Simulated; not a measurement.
# Li3Al: energies, forces and stress near the listed structure

A set of self-consistent runs on Li3Al under random distortions, swapped elements, distortions that keep the symmetry, to map its energy surface near the listed cell.

Computed with an electronic-structure code (DFT PBEsol, scalar-relativistic, plane waves, PAW, unless a step's input says otherwise).

1 further run of the same task is left out (it didn't finish).

## (1) The structure to begin with

Symmetry: I4/mmm, No. 139, tetragonal system. The conventional cell has a = 3.903 Å, b = 3.903 Å, c = 8.735 Å, α = 90.00°, β = 90.00°, γ = 90.00°. Li (site symmetry -4m2) has 8 Li at 2.76 to 2.93 Å and 4 Al at 2.93 Å as nearest neighbours. Li (site symmetry 4/mmm) is surrounded by 4 Al at 2.76 Å and 8 Li at 2.93 Å. Around Al (site symmetry 4/mmm) lie 12 Li at 2.76 to 2.93 Å.

Structure file:

```xyz
4
Lattice="-1.9515 1.9515 4.3677 1.9515 -1.9515 4.3677 1.9515 1.9515 -4.3677" Properties=species:S:1:pos:R:3 pbc="T T T"
Li    0.0000    1.9515    2.1838
Li    1.9515    0.0000    2.1838
Li    0.0000    0.0000    4.3677
Al    0.0000    0.0000    0.0000
```

The structure comes from the Materials Project (structure only).

## (2) The listed cell as it stands

input.yaml reads:

```yaml
crystal:
  lattice:
    - [-1.95151235, 1.95151235, 4.36765349]
    - [1.95151235, -1.95151235, 4.36765349]
    - [1.95151235, 1.95151235, -4.36765349]
  atoms:
    - { symbol: Li, position: [0.75, 0.25, 0.5] }
    - { symbol: Li, position: [0.25, 0.75, 0.5] }
    - { symbol: Li, position: [0.5, 0.5, 0.0] }
    - { symbol: Al, position: [0.0, 0.0, 0.0] }
basis:
  ecutwfc: 420
kpoints:
  mp_grid: { grid: [16, 16, 16] }
hamiltonian:
  xc: pbesol
scf:
  occupations: { method: gaussian, width: 0.1 }
output:
  forces: true
  stress: true
  eigenvalues: true
  populations: true
  write_density: true
  write_potential: true
  elf: true
  volumetric_format: npy
```

Command:

```bash
$ dft run input.yaml --threads 1 --pin off --max-ram 1331MiB --backend cpu --events-out ev --progress --plain --runs-dir out
```

The program printed, shortened:

```text
Warning: RAYON_NUM_THREADS=1 ignored (pool sized by the plan → 1); use --threads N
[...]
Pseudopotentials: kind: paw
Pseudopotential: Li, paw, valence charge 3, recommended cutoff 420 eV (normal), Li.paw
Pseudopotential: Al, paw, valence charge 3, recommended cutoff 420 eV (normal), Al.paw
Functional definition: PBEsol
[...]
Crystal: 4 atoms, lattice volume = 66.535 Å³
Basis set: ecut = 420 eV, 1315 PW (Γ), exchange–correlation on 72×72×72 points (8 copies of the dense FFT grid, shifted against one another)
Bands: 10, of which v1, the nominal top of the filled ones, is band 6 counted from 1 (5 counted from 0)
Symmetry: 16 space group operations
Space group: I4/mmm (ITA 139), of the structure as read, at distance tolerance 4.1e-5 Å
k-points: 349 of 4096
[...]
SCF iter   1: F=—  HF=-1133.825906 eV  |F-HF|=—  |Δ(HF+E_count)|=         —  Δρ=2.59e-3  dr2=8.99e-3  ethr=1.77e-3  ⟨swp⟩=5.2  Hψ=21091  notcnv=0
[...]
SCF iter   6: F=-1133.820985 eV  HF=-1133.820985 eV  |F-HF|=1.06e-9  |Δ(HF+E_count)|=   3.98e-8  Δρ=2.38e-6  dr2=5.00e-9  ethr=8.33e-10  ⟨swp⟩=7.3  Hψ=18644  notcnv=0
[...]
SCF converged after 6 iterations
Free energy (F): -1133.820985 eV
[...]
E sigma→0 (E₀):  -1133.817684 eV
Entropy (-TS):   -0.006602 eV (-1.650 meV/atom)
Fermi energy:    2.814977 eV
[...]
--- Forces (eV/Å), atoms counted from 1 ---
  atom   1  Li     0.00000000     0.00000000     0.00000000
  atom   2  Li     0.00000000    -0.00000000     0.00000000
  atom   3  Li     0.00000000     0.00000000    -0.00000000
  atom   4  Al     0.00000000     0.00000000     0.00000000
[...]
--- Stress (GPa, compression-positive) ---
        0.139774      -0.000000       0.000000
       -0.000000       0.139774       0.000000
        0.000000       0.000000      -0.488675
  P = ⅓ Tr σ = -0.0697 GPa (-0.697 kbar)
--- Band table (eV; the first three rows and the last of 349) ---
  k-point 0: bands = ["-42.4717", "-42.3944", "-42.3577", "-3.3455", "2.4736", "5.2878", "5.2878", "5.5112", "6.7010", "6.7010"]
[...]
--- Löwdin populations: 4 sites ---
  site symbol       q [e]
     0     Li      2.4884
     1     Li      2.4884
     2     Li      2.4502
     3     Al      4.3267
  spilling = 0.020526 (of n_electrons = 12.000000)
```

It took 12 s on 1 thread of an x86-64 CPU, shared host; peak memory 0.55 GiB.

By site:

```csv
atom,Löwdin electrons
Li1,2.49
Li2,2.49
Li3,2.45
Al4,4.33
```

The Löwdin counts miss 0.25 of the 12 electrons, which the atomic orbitals do not span, so they are no charges.

The maps below are laid out on this run's own conventional cell (a, b, c = 3.903, 3.903, 8.735 Å).

Density in a lattice plane of the grid's cell (edges 3.90 and 8.74 Å, at 0.000 of the third edge), which holds Li and Al.

Ten even steps from ' ' (0.05 e/Å³) to '@' (9.45 e/Å³):
```
                    
                    
                    
          ::        
        ::@@::      
          ::        
                    
                    
::                  
@@::              ::
::                  
                    
                    
          ::        
        ::@@::      
          ::        
                    
                    
                    
                    
```
Columns run along the first of these edges and rows up along the second, over one cell in 10 and 20 even steps from the bottom left corner. Atoms in the plane (fractional): Li at (0.50, 0.75), Li at (0.50, 0.25), Li at (0.00, 0.50), Al at (0.00, 0.00).

ELF in the same plane.

Ten even steps from '0' (0.02) to '9' (0.97):
```
0167656761
7887545788
8874000478
8750272057
6620999026
5420272024
2332000233
0023444310
7203555302
9903555309
7203555302
0013444320
2332000233
5420272024
6620999026
8750272057
8874000478
7887545788
0167656761
4057656750
```
Columns run along the first of these edges and rows up along the second, over one cell in 10 and 20 even steps from the bottom left corner. Atoms in the plane (fractional): Li at (0.50, 0.75), Li at (0.50, 0.25), Li at (0.00, 0.50), Al at (0.00, 0.00).

Both are smooth fields of the valence electrons: close to the nuclei they are not physical.

Maxima of ELF outside the ion cores: 0.86 beside Al, off the lines to its neighbours, 1.2 Å from Al.

## (3) A further run, with the input changed

input.yaml, as its differences from that of step 2:

```diff
@@ -6,3 +6,3 @@
   atoms:
-    - { symbol: Li, position: [0.75, 0.25, 0.5] }
+    - { symbol: Li, position: [0.75, 0.25, 0.5], spin: 2.0 }
     - { symbol: Li, position: [0.25, 0.75, 0.5] }
@@ -18,10 +18,6 @@
   occupations: { method: gaussian, width: 0.1 }
+  max_iter: 60
 output:
   forces: true
+  eigenvalues: true
   stress: true
-  eigenvalues: true
-  populations: true
-  write_density: true
-  write_potential: true
-  elf: true
-  volumetric_format: npy
```

Command:

```bash
$ dft run input.yaml --threads 1 --pin off --max-ram 1331MiB --backend cpu --events-out ev --progress --plain --runs-dir out
```

The program printed:

```text
Error: inconsistent input (magnetization.spin_polarized): false but per-atom `spin:`, `per_species`, `initial_magnetization`, `magnetic_field`, or `spin_locking` is set
```

Run time: 0.02 s. Hardware: 1 thread, shared host; peak memory 0.05 GiB.

## (4) What went wrong

Nothing was computed: the input was turned down at the start. The line that matters: «inconsistent input (magnetization.spin_polarized): false but per-atom `spin:`, `per_species`, `initial_magnetization`, `magnetic_field`, or `spin_locking` is set»

Starting moments are given, but spin polarisation is off.

What to do: make the spin settings agree.

## (5) One element swapped, cell strained: Al → In, first probe

The change: In takes all sites of Al, and lengths are scaled by 1.025 as a first guess of the size; strain xx, yy, zz, yz, xz, xy = +2.1, +2.1, +2.1, +0.0, +0.0, +0.0 %.

input.yaml reads:

```yaml
crystal:
  lattice:
    - [-2.0429679011, 2.0429679011, 4.5723389264]
    - [2.0429679011, -2.0429679011, 4.5723389264]
    - [2.0429679011, 2.0429679011, -4.5723389264]
  atoms:
    - { symbol: Li, position: [0.75, 0.25, 0.5] }
    - { symbol: Li, position: [0.25, 0.75, 0.5] }
    - { symbol: Li, position: [0.5, 0.5, 0.0] }
    - { symbol: In, position: [0.0, 0.0, 0.0] }
basis:
  ecutwfc: 420
kpoints:
  mp_grid: { grid: [6, 6, 6] }
hamiltonian:
  xc: pbesol
scf:
  occupations: { method: gaussian, width: 0.1 }
output:
  forces: true
  stress: true
  eigenvalues: true
```

Command:

```bash
$ dft run input.yaml --threads 1 --pin off --max-ram 1331MiB --backend cpu --events-out ev --progress --plain --runs-dir out
```

The program printed, shortened:

```text
[...]
SCF converged after 7 iterations
Free energy (F): -6135.375965 eV
[...]
E sigma→0 (E₀):  -6135.371682 eV
Entropy (-TS):   -0.008566 eV (-2.142 meV/atom)
Fermi energy:    4.367613 eV
[...]
--- Forces (eV/Å), atoms counted from 1 ---
  atom   1  Li    -0.00000000    -0.00000000     0.00000000
  atom   2  Li     0.00000000    -0.00000000     0.00000000
  atom   3  Li     0.00000000     0.00000000     0.00000000
  atom   4  In    -0.00000000     0.00000000     0.00000000
[...]
--- Stress (GPa, compression-positive) ---
       -1.233003       0.000000      -0.000000
        0.000000      -1.233003      -0.000000
        0.000000       0.000000      -1.766033
  P = ⅓ Tr σ = -1.4107 GPa (-14.107 kbar)
--- Band table (eV; the first three rows and the last of 30) ---
  k-point 0: bands = ["-41.3965", "-41.2706", "-41.2472", "-9.7846", "-9.7524", "-9.6853", "-9.6853", "-9.6822", "-2.1936", "3.9311", "6.6161", "6.6161", "6.6217", "8.1959", "8.1959"]
[...]
```

It took 1.9 s on 1 thread of an x86-64 CPU, shared host; peak memory 0.43 GiB.

## (6) One element swapped, cell strained: Al → In

input.yaml, as its differences from that of step 5:

```diff
@@ -13,3 +13,3 @@
 kpoints:
-  mp_grid: { grid: [6, 6, 6] }
+  mp_grid: { grid: [14, 14, 14] }
 hamiltonian:
@@ -22 +22,2 @@
   eigenvalues: true
+  populations: true
```

Command:

```bash
$ dft run input.yaml --threads 1 --pin off --max-ram 1331MiB --backend cpu --events-out ev --progress --plain --runs-dir out
```

The program printed, shortened:

```text
Warning: RAYON_NUM_THREADS=1 ignored (pool sized by the plan → 1); use --threads N
[...]
[... 2 set-up lines as earlier in the session ...]
Pseudopotential: In, paw, valence charge 13, recommended cutoff 420 eV (normal), In.paw
[... 1 set-up line as earlier in the session ...]
[...]
Crystal: 4 atoms, lattice volume = 76.335 Å³
Basis set: ecut = 420 eV, 1459 PW (Γ), exchange–correlation on 80×80×80 points (8 copies of the dense FFT grid, shifted against one another)
Bands: 15, of which v1, the nominal top of the filled ones, is band 11 counted from 1 (10 counted from 0)
[... 1 set-up line as earlier in the session ...]
Space group: I4/mmm (ITA 139), of the structure as read, at distance tolerance 4.2e-5 Å
k-points: 244 of 2744
[...]
SCF iter   1: F=—  HF=-6135.373851 eV  |F-HF|=—  |Δ(HF+E_count)|=         —  Δρ=2.83e-3  dr2=6.80e-3  ethr=1.77e-3  ⟨swp⟩=5.7  Hψ=19274  notcnv=0
[...]
Free energy (F): -6135.368488 eV
[...]
E sigma→0 (E₀):  -6135.364984 eV
Entropy (-TS):   -0.007008 eV (-1.752 meV/atom)
Fermi energy:    4.282764 eV
[...]
--- Forces (eV/Å), atoms counted from 1 ---
  atom   1  Li     0.00000000     0.00000000     0.00000000
  atom   2  Li     0.00000000     0.00000000     0.00000000
  atom   3  Li     0.00000000    -0.00000000    -0.00000000
  atom   4  In    -0.00000000     0.00000000    -0.00000000
[...]
--- Stress (GPa, compression-positive) ---
       -1.208095       0.000000       0.000000
        0.000000      -1.208095      -0.000000
       -0.000000      -0.000000      -1.984710
  P = ⅓ Tr σ = -1.4670 GPa (-14.670 kbar)
--- Band table (eV; the first three rows and the last of 244) ---
  k-point 0: bands = ["-41.3710", "-41.2731", "-41.2499", "-9.7967", "-9.7646", "-9.7032", "-9.7032", "-9.7015", "-2.1981", "3.9271", "6.6165", "6.6165", "6.6173", "8.1922", "8.1922"]
[...]
--- Löwdin populations: 4 sites ---
  site symbol       q [e]
     0     Li      2.4664
     1     Li      2.4664
     2     Li      2.4262
     3     In     14.4180
  spilling = 0.010136 (of n_electrons = 22.000000)
```

Run time: 14 s. Hardware: 1 thread of an x86-64 CPU, shared host; peak memory 0.58 GiB.

By site:

```csv
atom,Löwdin electrons
Li1,2.47
Li2,2.47
Li3,2.43
In4,14.42
```

The Löwdin counts miss 0.22 of the 22 electrons, which the atomic orbitals do not span, so they are no charges.

(Part 1 of 2 ends here.)
